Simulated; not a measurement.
**CdPbO3: what a guessed cell relaxes into**

Aim: relax a trial structure of CdPbO3 and see where it ends.

Program: an electronic-structure code. Level of theory: DFT PBE, scalar-relativistic, plane waves, PAW. These are calculated values, not measurements.

**1. Starting point**

The structure is tetragonal, space group P4mm (No. 99). Conventional cell: a = 4.114 Å, b = 4.114 Å, c = 4.084 Å, α = 90.00°, β = 90.00°, γ = 90.00°. Cd (site symmetry 4mm) is surrounded by 12 O at 2.89 to 2.93 Å. Around Pb (site symmetry 4mm) lie 6 O at 1.85 to 2.24 Å. O (site symmetry 2mm) is surrounded by 2 Pb at 2.07 Å and 4 Cd at 2.89 to 2.91 Å. Around O (site symmetry 4mm) lie 2 Pb at 1.85 to 2.24 Å.

Coordinates:

```cif
data_structure
_symmetry_space_group_name_H-M 'P 1'
_symmetry_Int_Tables_number 1
_cell_length_a 4.1140
_cell_length_b 4.1140
_cell_length_c 4.0841
_cell_angle_alpha 90.000
_cell_angle_beta 90.000
_cell_angle_gamma 90.000
_cell_volume 69.12
loop_
_atom_site_label
_atom_site_type_symbol
_atom_site_fract_x
_atom_site_fract_y
_atom_site_fract_z
_atom_site_occupancy
Cd1 Cd 0.50000 0.50000 0.52548 1
Pb1 Pb 0.00000 0.00000 0.98243 1
O1 O 0.50000 0.00000 0.02894 1
O2 O 0.00000 0.50000 0.02894 1
O3 O 0.00000 0.00000 0.43421 1
```

The cell is invented: LaNiO3 type (Pm-3m) distorted into a subgroup (P4mm, No. 99). Lengths come from tabulated atomic sizes and are only a guess.

**2. Probe: one point on a coarse mesh**

File input.yaml:

```yaml
crystal:
  lattice:
    - [4.11395326, 0.0, 0.0]
    - [0.0, 4.11395326, 0.0]
    - [0.0, 0.0, 4.084051]
  atoms:
    - { symbol: Cd, position: [0.5, 0.5, 0.52547721] }
    - { symbol: Pb, position: [0.0, 0.0, 0.98242526] }
    - { symbol: O, position: [0.5, 0.0, 0.02894362] }
    - { symbol: O, position: [0.0, 0.5, 0.02894362] }
    - { symbol: O, position: [0.0, 0.0, 0.4342103] }
basis:
  ecutwfc: 420
kpoints:
  mp_grid: { grid: [4, 4, 4] }
hamiltonian:
  xc: pbe
scf:
  occupations: { method: gaussian, width: 0.1 }
  lower_state_search: "off"
output:
  forces: true
  stress: true
  eigenvalues: true
```

Command:

```console
$ dft run input.yaml --threads 1 --pin off --max-ram 2560MiB --backend cpu --events-out ev --progress --plain --runs-dir out
```

What it wrote, shortened:

```text
[...]
SCF converged after 6 iterations
Free energy (F): -21856.643453 eV
[...]
E sigma→0 (E₀):  -21856.641520 eV
Entropy (-TS):   -0.003865 eV (-0.773 meV/atom)
Fermi energy:    10.454332 eV
[...]
--- Forces (eV/Å), atoms counted from 1 ---
  atom   1  Cd     0.00000000     0.00000000    -0.53631765
  atom   2  Pb    -0.00000000     0.00000000    -6.59843663
  atom   3  O     -0.00000000     0.00000000    -0.75251692
  atom   4  O      0.00000000     0.00000000    -0.75251692
  atom   5  O      0.00000000     0.00000000     8.63982275
[...]
--- Stress (GPa, compression-positive) ---
       14.779179       0.000000      -0.000000
        0.000000      14.779179       0.000000
        0.000000       0.000000      25.927118
  P = ⅓ Tr σ = 18.4952 GPa (184.952 kbar)
--- Band table (eV; the first three rows and the last of 18) ---
[...]
```

Wall time 6.6 s (1 thread of Arm Neoverse N1, shared host); peak memory 0.35 GiB.

Read-out: pressure 18.5 GPa, largest force 8.64 eV/Å, gap on this mesh none (metal). A cheap, loose relaxation comes first.

[end of part 1 of 3]
